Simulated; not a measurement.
**AlClH₃NZn: a spread of methods and bases**

Aim: run AlClH₃NZn under a spread of inputs, and see what each costs and gives.

The runs use an electronic-structure code, Gaussian basis; the settings change from run to run.

## 1. The molecule

The structure was relaxed beforehand with PBE0-D4 in a triple-zeta def2 set.

SMILES `[NH2][Zn][AlH][Cl]`, 7 atoms, charge 0, spin multiplicity 1.

Atoms are counted from 1 here; the program's logs count them from 0.

Bond lengths: N1–Zn2 1.821 Å, N1–H5 1.008 Å, N1–H6 1.008 Å, Zn2–Al3 2.449 Å, Al3–Cl4 2.116 Å, Al3–H7 1.587 Å. Angles: Zn2–N1–H5 123.5°, Zn2–N1–H6 123.3°, H5–N1–H6 109.7°, N1–Zn2–Al3 177.5°, Zn2–Al3–Cl4 116.9°, Zn2–Al3–H7 129.3°, Cl4–Al3–H7 113.8°.

## 2. B2PLYP/STO-3G

Options: atoms shaken by 0.08 Å, relativity set to none, high accuracy.

File in.yaml:

```yaml
crystal:
  periodic: [false, false, false]
  atoms:
    - {symbol: N, position_ang: [-0.014761, 1.957018, -0.862806]}
    - {symbol: Zn, position_ang: [0.151576, 0.355940, -0.033618]}
    - {symbol: Al, position_ang: [0.081285, -1.956211, 1.133414]}
    - {symbol: Cl, position_ang: [-1.403335, -3.049861, 0.589604]}
    - {symbol: H, position_ang: [0.829641, 2.634473, -1.010399]}
    - {symbol: H, position_ang: [-0.712026, 2.265050, -1.570039]}
    - {symbol: H, position_ang: [1.279342, -2.273330, 1.962598]}
basis:
  gaussian: {orbitals: STO-3G}
hamiltonian: {xc: {name: B2PLYP}, pseudopotentials: {relativity: none}}
accuracy: high
output: {forces: true}
```

On the command line:

```
dft run in.yaml --threads 2 --pin off --events-out ev --progress --plain --max-ram 4352MiB
```

Output:

```text
Functional definition: B2PLYP
  name "B2PLYP"
  cite "Grimme, J. Chem. Phys. 124, 034108 (2006) doi:10.1063/1.2148954"
  cite "Becke, Phys. Rev. A 38, 3098 (1988) doi:10.1103/PhysRevA.38.3098"
  cite "Lee, Yang & Parr, Phys. Rev. B 37, 785 (1988) doi:10.1103/PhysRevB.37.785"
  parameter a = 0.53
  parameter c = 0.27
  exchange = (1 - a)*b88_x + a*exact_x
  correlation = (1 - c)*lyp_c + c*(mp2_os + mp2_ss)
738 factors; integrals over basis functions are off by at most 2.0e-8 eV
mean field evaluation 1: about -67373.6492 eV, gradient 2.6e2 eV
mean field evaluation 2: about -67375.5524 eV, gradient 2.6e2 eV
mean field evaluation 4: about -67754.8402 eV, gradient 1.7e2 eV
mean field evaluation 8: about -68253.2486 eV, gradient 1.9e1 eV
mean field evaluation 16: about -68254.8715 eV, gradient 2.9e-1 eV
mean field evaluation 32: about -68255.0981 eV, gradient 1.2e-2 eV
mean field evaluation 64: about -68255.0981 eV, gradient 2.9e-6 eV
mean field evaluation 96: about -68255.0201 eV, gradient 4.7e-1 eV
mean field evaluation 128: about -68019.8758 eV, gradient 1.6e2 eV
mean field evaluation 160: about -68048.6704 eV, gradient 2.1e2 eV
mean field evaluation 192: about -68250.0940 eV, gradient 3.1e1 eV
mean field -68255.09810551 eV, -2508.3285904104 hartree, gradient 9.7e-8 eV, S^2 0.000000; 8 other end points of the search recorded, 0 dependent functions left out; unrestricted orbitals would lower it
16 core orbitals not correlated, not the lowest: weight in the atoms' cores, before any rotation towards them, 0.999 or more for the frozen orbitals, at most 0.000 for the correlated occupied ones
reference -68255.09812953 eV, -2508.3285912930 hartree; 19, 19 occupied and 9, 9 virtual orbitals, 738 factors
second order -7.12797921 eV of doubles, -0.00000000 eV of singles
the calculation of the forces begins
Total energy: -68257.02268392 eV, -2508.3993173622 hartree
Atom 0 at    -0.014761     1.957018    -0.862806 Å, force     1.169378    -4.087625     2.257042 eV/Å
Atom 1 at     0.151576     0.355940    -0.033618 Å, force     1.919366     4.226890    -1.975485 eV/Å
Atom 2 at     0.081285    -1.956211     1.133414 Å, force     2.779479     6.500816     0.189428 eV/Å
Atom 3 at    -1.403335    -3.049861     0.589604 Å, force    -3.986249    -4.112605    -1.229651 eV/Å
Atom 4 at     0.829641     2.634473    -1.010399 Å, force    -1.385681    -1.639072     0.650537 eV/Å
Atom 5 at    -0.712026     2.265050    -1.570039 Å, force    -0.611187     0.054521    -0.113182 eV/Å
Atom 6 at     1.279342    -2.273330     1.962598 Å, force     0.114895    -0.942926     0.221311 eV/Å
Dipole moment:     0.196396     0.575066    -0.097062 e Å
```

Wall time 17 s (2 threads of Arm Neoverse V2, shared host).

Largest force 7.073 eV/Å, dipole 2.96 D.

## 3. PBE-QIDH/ANO-RCC-VTZP

This run has charge +1, multiplicity 2, the search for lower states set to light.

File in.yaml:

```yaml
crystal:
  periodic: [false, false, false]
  atoms:
    - {symbol: N, position_ang: [-0.001212, 2.015176, -0.913579]}
    - {symbol: Zn, position_ang: [0.080506, 0.374097, -0.128517]}
    - {symbol: Al, position_ang: [0.123011, -1.798614, 0.999992]}
    - {symbol: Cl, position_ang: [-1.524356, -3.084203, 0.665172]}
    - {symbol: H, position_ang: [0.786925, 2.639305, -0.980715]}
    - {symbol: H, position_ang: [-0.693034, 2.266027, -1.601923]}
    - {symbol: H, position_ang: [1.228159, -2.411778, 1.959560]}
basis:
  gaussian: {orbitals: ANO-RCC-VTZP}
total_charge: 1
magnetization: {spin_polarized: true, initial_magnetization: 1}
hamiltonian: {xc: {name: PBE-QIDH}}
scf: {lower_state_search: light}
```

The command is unchanged.

Output:

```text
Functional definition: PBE-QIDH
  name "PBE-QIDH"
  cite "Brémond, Sancho-García, Pérez-Jiménez & Adamo, J. Chem. Phys. 141, 031101 (2014) doi:10.1063/1.4890314"
  cite "Perdew, Burke & Ernzerhof, Phys. Rev. Lett. 77, 3865 (1996) doi:10.1103/PhysRevLett.77.3865"
  parameter a = 3^(-1/3)
  parameter c = 1/3
  exchange = (1 - a)*pbe_x + a*exact_x
  correlation = (1 - c)*pbe_c + c*(mp2_os + mp2_ss)
1281 factors; integrals over basis functions are off by at most 1.1e-3 eV
mean field evaluation 1: about -69524.2568 eV, gradient 5.1e1 eV
mean field evaluation 2: about -69524.3244 eV, gradient 5.1e1 eV
mean field evaluation 4: about -69533.7163 eV, gradient 1.8e1 eV
mean field evaluation 8: about -69535.5022 eV, gradient 6.7e-1 eV
mean field evaluation 16: about -69535.8021 eV, gradient 1.0e1 eV
mean field evaluation 32: about -69516.8937 eV, gradient 2.6e1 eV
mean field -69536.48800256 eV, -2555.4188005696 hartree, gradient 1.0e-5 eV, S^2 0.757303; 2 other end points of the search recorded, 0 dependent functions left out
16 core orbitals not correlated, not the lowest: weight in the atoms' cores, before any rotation towards them, 1.000 or more for the frozen orbitals, at most 0.000 for the correlated occupied ones
reference -69536.48802066 eV, -2555.4188012348 hartree; 19, 18 occupied and 164, 165 virtual orbitals, 1281 factors
second order -38.82512652 eV of doubles, -0.00000000 eV of singles
Total energy: -69549.42972950 eV, -2555.8944002625 hartree
Relativity: scalar
```

Run time: 37 s. Hardware: 2 threads of Arm Neoverse V2, shared host; peak memory 1 GiB.

⟨S²⟩ 0.757.

## 4. MP2/def2-SVPD

Options: correlated electrons set to outside_noble_gas.

Changes to in.yaml since step 3:

```diff
@@ -11,6 +11,5 @@
 basis:
-  gaussian: {orbitals: ANO-RCC-VTZP}
-total_charge: 1
-magnetization: {spin_polarized: true, initial_magnetization: 1}
-hamiltonian: {xc: {name: PBE-QIDH}}
-scf: {lower_state_search: light}
+  gaussian: {orbitals: def2-SVPD}
+hamiltonian: {xc: {name: HF}}
+correlation: {method: mp2, electrons: outside_noble_gas}
+output: {forces: true}
```

Launched as before.

Output:

```text
Functional definition: HF
  name "HF"
  cite "Fock, Z. Phys. 61, 126 (1930) doi:10.1007/BF01340294"
  parent pbe
  exchange = exact_x
  correlation = 0
1203 factors; integrals over basis functions are off by at most 1.2e-3 eV
mean field evaluation 1: about -68976.6184 eV, gradient 3.9e1 eV
mean field evaluation 2: about -68976.8644 eV, gradient 3.9e1 eV
mean field evaluation 4: about -68980.9650 eV, gradient 3.0e0 eV
mean field evaluation 8: about -68981.0188 eV, gradient 3.4e-1 eV
mean field -68981.01928766 eV, -2535.0057018072 hartree, gradient 4.7e-6 eV, S^2 0.000000; 0 other end points of the search recorded, 0 dependent functions left out
20 core orbitals not correlated: weight in the atoms' cores, before any rotation towards them, 1.000 or more for the frozen orbitals, at most 0.000 for the correlated occupied ones
reference -68981.01928766 eV, -2535.0057018072 hartree; 15, 15 occupied and 94, 94 virtual orbitals, 1203 factors
second order -19.19898103 eV of doubles, -0.00000000 eV of singles
the calculation of the forces begins
mean field evaluation 16: about -68980.6747 eV, gradient 1.3e0 eV
Total energy: -69000.21826869 eV, -2535.7112513465 hartree
Atom 0 at    -0.001212     2.015176    -0.913579 Å, force     0.028306    -0.142855     0.011633 eV/Å
Atom 1 at     0.080506     0.374097    -0.128517 Å, force    -0.007043    -0.238029     0.182080 eV/Å
Atom 2 at     0.123011    -1.798614     0.999992 Å, force     0.447991     0.204989     0.146495 eV/Å
Atom 3 at    -1.524356    -3.084203     0.665172 Å, force    -0.388476    -0.311477    -0.072746 eV/Å
Atom 4 at     0.786925     2.639305    -0.980715 Å, force     0.241271     0.294107    -0.005557 eV/Å
Atom 5 at    -0.693034     2.266027    -1.601923 Å, force    -0.263794     0.168396    -0.218048 eV/Å
Atom 6 at     1.228159    -2.411778     1.959560 Å, force    -0.058255     0.024868    -0.043857 eV/Å
Dipole moment:     0.274655     0.316969    -0.098167 e Å
```

Wall time 3.6 s (2 threads of Arm Neoverse V2, shared host); peak memory 0.44 GiB.

Largest force 0.514 eV/Å, dipole 2.07 D.

## 5. wPBEh/cc-pVTZ-DK

Changes to in.yaml since step 4:

```diff
@@ -11,5 +11,4 @@
 basis:
-  gaussian: {orbitals: def2-SVPD}
-hamiltonian: {xc: {name: HF}}
-correlation: {method: mp2, electrons: outside_noble_gas}
+  gaussian: {orbitals: cc-pVTZ-DK}
+hamiltonian: {xc: {name: wPBEh}}
 output: {forces: true}
```

The command is unchanged.

Output:

```text
Functional definition: wPBEh
  name "wPBEh"
  cite "Heyd, Scuseria & Ernzerhof, J. Chem. Phys. 118, 8207 (2003) doi:10.1063/1.1564060"
  cite "Krukau, Vydrov, Izmaylov & Scuseria, J. Chem. Phys. 125, 224106 (2006) doi:10.1063/1.2404663"
  cite "Heyd & Scuseria, J. Chem. Phys. 120, 7274 (2004) doi:10.1063/1.1668634"
  cite "Ernzerhof & Perdew, J. Chem. Phys. 109, 3313 (1998) doi:10.1063/1.476928"
  cite "Perdew, Burke & Ernzerhof, Phys. Rev. Lett. 77, 3865 (1996) doi:10.1103/PhysRevLett.77.3865"
  parent pbe
  parameter a = 0.25
  parameter omega = 0.11/bohr
  exchange = wpbe_x - a*pbe_x_sr(omega) + a*exact_x_sr(omega)
  correlation = pbe_c
1592 factors; their error is unknown
100 factors; integrals over basis functions are off by at most 1.3e-6 eV
mean field evaluation 1: about -69558.7803 eV, gradient 7.5e1 eV
mean field evaluation 2: about -69499.3226 eV, gradient 1.6e2 eV
mean field evaluation 4: about -69567.9462 eV, gradient 2.3e1 eV
mean field evaluation 8: about -69568.3578 eV, gradient 2.6e-1 eV
mean field evaluation 16: about -69568.6573 eV, gradient 2.0e-3 eV
mean field -69568.65725887 eV, -2556.6009989339 hartree, gradient 4.5e-5 eV, S^2 0.000000; 0 other end points of the search recorded, 0 dependent functions left out
the calculation of the forces begins
reference -69568.65730913 eV, -2556.6010007808 hartree; 35, 35 occupied and 173, 173 virtual orbitals, 1592 factors
Total energy: -69568.65730913 eV, -2556.6010007808 hartree
Relativity: scalar
Atom 0 at    -0.001212     2.015176    -0.913579 Å, force     0.005021    -0.200774     0.104691 eV/Å
Atom 1 at     0.080506     0.374097    -0.128517 Å, force    -0.002269     0.109307    -0.048341 eV/Å
Atom 2 at     0.123011    -1.798614     0.999992 Å, force     0.071834     0.222113    -0.068258 eV/Å
Atom 3 at    -1.524356    -3.084203     0.665172 Å, force    -0.091141    -0.074612    -0.017387 eV/Å
Atom 4 at     0.786925     2.639305    -0.980715 Å, force    -0.018008    -0.032539     0.002707 eV/Å
Atom 5 at    -0.693034     2.266027    -1.601923 Å, force     0.023232    -0.022544     0.020462 eV/Å
Atom 6 at     1.228159    -2.411778     1.959560 Å, force     0.011331    -0.000951     0.006126 eV/Å
Dipole moment:     0.258290     0.322813    -0.116185 e Å
```

Run time: 8 s. Hardware: 2 threads of Arm Neoverse V2, shared host; peak memory 0.7 GiB.

Largest force 0.243 eV/Å, dipole 2.06 D.

## 6. BLYP/6-31G*

This run has charge -1, multiplicity 2, coordinates scaled by 1.12, D3(BJ) dispersion.

File in.yaml:

```yaml
crystal:
  periodic: [false, false, false]
  atoms:
    - {symbol: N, position_ang: [-0.001357, 2.256997, -1.023208]}
    - {symbol: Zn, position_ang: [0.090167, 0.418989, -0.143939]}
    - {symbol: Al, position_ang: [0.137773, -2.014447, 1.119991]}
    - {symbol: Cl, position_ang: [-1.707278, -3.454307, 0.744992]}
    - {symbol: H, position_ang: [0.881356, 2.956021, -1.098401]}
    - {symbol: H, position_ang: [-0.776198, 2.537950, -1.794153]}
    - {symbol: H, position_ang: [1.375538, -2.701191, 2.194707]}
basis:
  gaussian: {orbitals: "6-31G*"}
total_charge: -1
magnetization: {spin_polarized: true, initial_magnetization: 1}
hamiltonian: {xc: {name: BLYP}, dispersion: d3bj}
output: {forces: true}
```

Launched as before.

Output:

```text
Functional definition: BLYP
  name "BLYP"
  cite "Becke, Phys. Rev. A 38, 3098 (1988) doi:10.1103/PhysRevA.38.3098"
  cite "Lee, Yang & Parr, Phys. Rev. B 37, 785 (1988) doi:10.1103/PhysRevB.37.785"
  parameter beta = 0.0042
  parameter a = 0.04918
  parameter b = 0.132
  parameter c = 0.2533
  parameter d = 0.349
  exchange = b88_x(beta = beta)
  correlation = lyp_c(a = a, b = b, c = c, d = d)
1129 factors; their error is unknown
mean field evaluation 1: about -69065.2911 eV, gradient 4.1e1 eV
mean field evaluation 2: about -69016.9435 eV, gradient 1.0e2 eV
mean field evaluation 4: about -69070.6745 eV, gradient 4.9e0 eV
mean field evaluation 8: about -69070.9332 eV, gradient 1.2e-1 eV
mean field evaluation 16: about -69070.9019 eV, gradient 2.0e-3 eV
mean field evaluation 32: about -69070.5569 eV, gradient 3.3e0 eV
mean field -69070.90188210 eV, -2538.3088262284 hartree, gradient 1.7e-5 eV, S^2 0.753853; 4 other end points of the search recorded, 0 dependent functions left out
the calculation of the forces begins
reference -69070.90225600 eV, -2538.3088399689 hartree; 36, 35 occupied and 59, 60 virtual orbitals, 1129 factors
Total energy: -69071.18300056 eV, -2538.3191571411 hartree
Atom 0 at    -0.001357     2.256997    -1.023208 Å, force     0.151229     0.634510    -0.764314 eV/Å
Atom 1 at     0.090167     0.418989    -0.143939 Å, force     0.001990     0.490148    -0.317018 eV/Å
Atom 2 at     0.137773    -2.014447     1.119991 Å, force     0.168839     0.496183    -0.139672 eV/Å
Atom 3 at    -1.707278    -3.454307     0.744992 Å, force     0.692239     0.505902     0.153517 eV/Å
Atom 4 at     0.881356     2.956021    -1.098401 Å, force    -2.410977    -1.889750    -0.081467 eV/Å
Atom 5 at    -0.776198     2.537950    -1.794153 Å, force     2.299686    -0.698585     1.909881 eV/Å
Atom 6 at     1.375538    -2.701191     2.194707 Å, force    -0.903006     0.461593    -0.760927 eV/Å
Dipole moment:     0.075778     0.946715    -0.529052 e Å
```

Wall time 4.4 s (2 threads of Arm Neoverse V2, shared host).

Largest force 3.070 eV/Å, ⟨S²⟩ 0.754.

(Continued in part 2 of 2.)
